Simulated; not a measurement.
Relaxation of a periodic cell of 17 atoms, Si$_{8}$GeC$_{8}$ (host SiC, host structure F-43m, interstitial Ge), to a largest force component of 0.03 eV/Å in at most 60 steps.

These are results of DFT PBE, scalar-relativistic, plane waves, PAW, not measurements. Settings: PAW set soft_1, cutoff 420 eV, k mesh 2x2x2, gaussian smearing 0.05 eV, no spin polarisation.

```xyz
17
Lattice="0.0000 4.3480 4.3480 4.3480 0.0000 4.3480 4.3480 4.3480 0.0000" Properties=species:S:1:pos:R:3
Si 0.000 0.000 0.000
C 1.087 1.087 1.087
Si 2.174 2.174 0.000
C 3.261 3.261 1.087
Si 2.174 0.000 2.174
C 3.261 1.087 3.261
Si 4.348 2.174 2.174
C 5.435 3.261 3.261
Si 0.000 2.174 2.174
C 1.087 3.261 3.261
Si 2.174 4.348 2.174
C 3.261 5.435 3.261
Si 2.174 2.174 4.348
C 3.261 3.261 5.435
Si 4.348 4.348 4.348
C 5.435 5.435 5.435
Ge 2.730 1.632 1.708
```

Q: Where does it end, and by what steps?

A: The run converged. Limits of this set-up: coarse k mesh. After 17 steps the energy has fallen by 9.493 eV; Si5 moved furthest, 0.82 Å. The start is strongly strained (largest force component 18 eV/Å), so its close contacts needn't be bonds. Parted: Si5–C6. Joined: Si1–Si5, Si5–Si7, Si5–Si13, C10–Ge17.

| step | energy less start (eV) | largest force component (eV/Å) | accepted |
| --- | --- | --- | --- |
| 0 | 0.0000 | 18.348 | yes |
| 1 | -6.4872 | 5.810 | yes |
| 2 | -8.0687 | 1.719 | yes |
| 3 | -8.3864 | 0.937 | yes |
| 4 | -8.5828 | 0.981 | yes |
| 5 | -8.7193 | 0.487 | yes |
| 6 | -8.7702 | 0.604 | yes |
| 7 | -8.8143 | 0.507 | yes |
| 8 | -8.8764 | 0.295 | yes |
| 9 | -8.9696 | 0.847 | yes |
| 10 | -9.0609 | 1.294 | yes |
| 11 | -9.0601 | 1.806 | no |
| 12 | -9.3420 | 0.679 | yes |
| 13 | -9.4336 | 0.494 | yes |
| 14 | -9.4489 | 0.615 | yes |
| 15 | -9.4863 | 0.213 | yes |
| 16 | -9.4913 | 0.085 | yes |
| 17 | -9.4928 | 0.015 | yes |

```xyz
17
Lattice="0.0000 4.3480 4.3480 4.3480 0.0000 4.3480 4.3480 4.3480 0.0000" Properties=species:S:1:pos:R:3
Si 0.045 -0.137 -0.015
C 0.947 1.244 0.886
Si 2.203 2.262 -0.139
C 3.265 3.198 1.121
Si 1.728 -0.464 1.669
C 3.566 1.233 3.506
Si 4.544 2.203 2.201
C 5.475 3.365 3.285
Si -0.078 2.261 2.143
C 1.180 3.198 3.205
Si 2.226 4.351 2.166
C 3.292 5.464 3.232
Si 2.260 2.203 4.482
C 3.344 3.364 5.415
Si 4.402 4.430 4.342
C 5.514 5.407 5.454
Ge 2.298 1.529 2.235
```

The run took 91 s on 1 thread of Arm Neoverse V1, with other jobs on the host, peak memory 0.45 GiB.
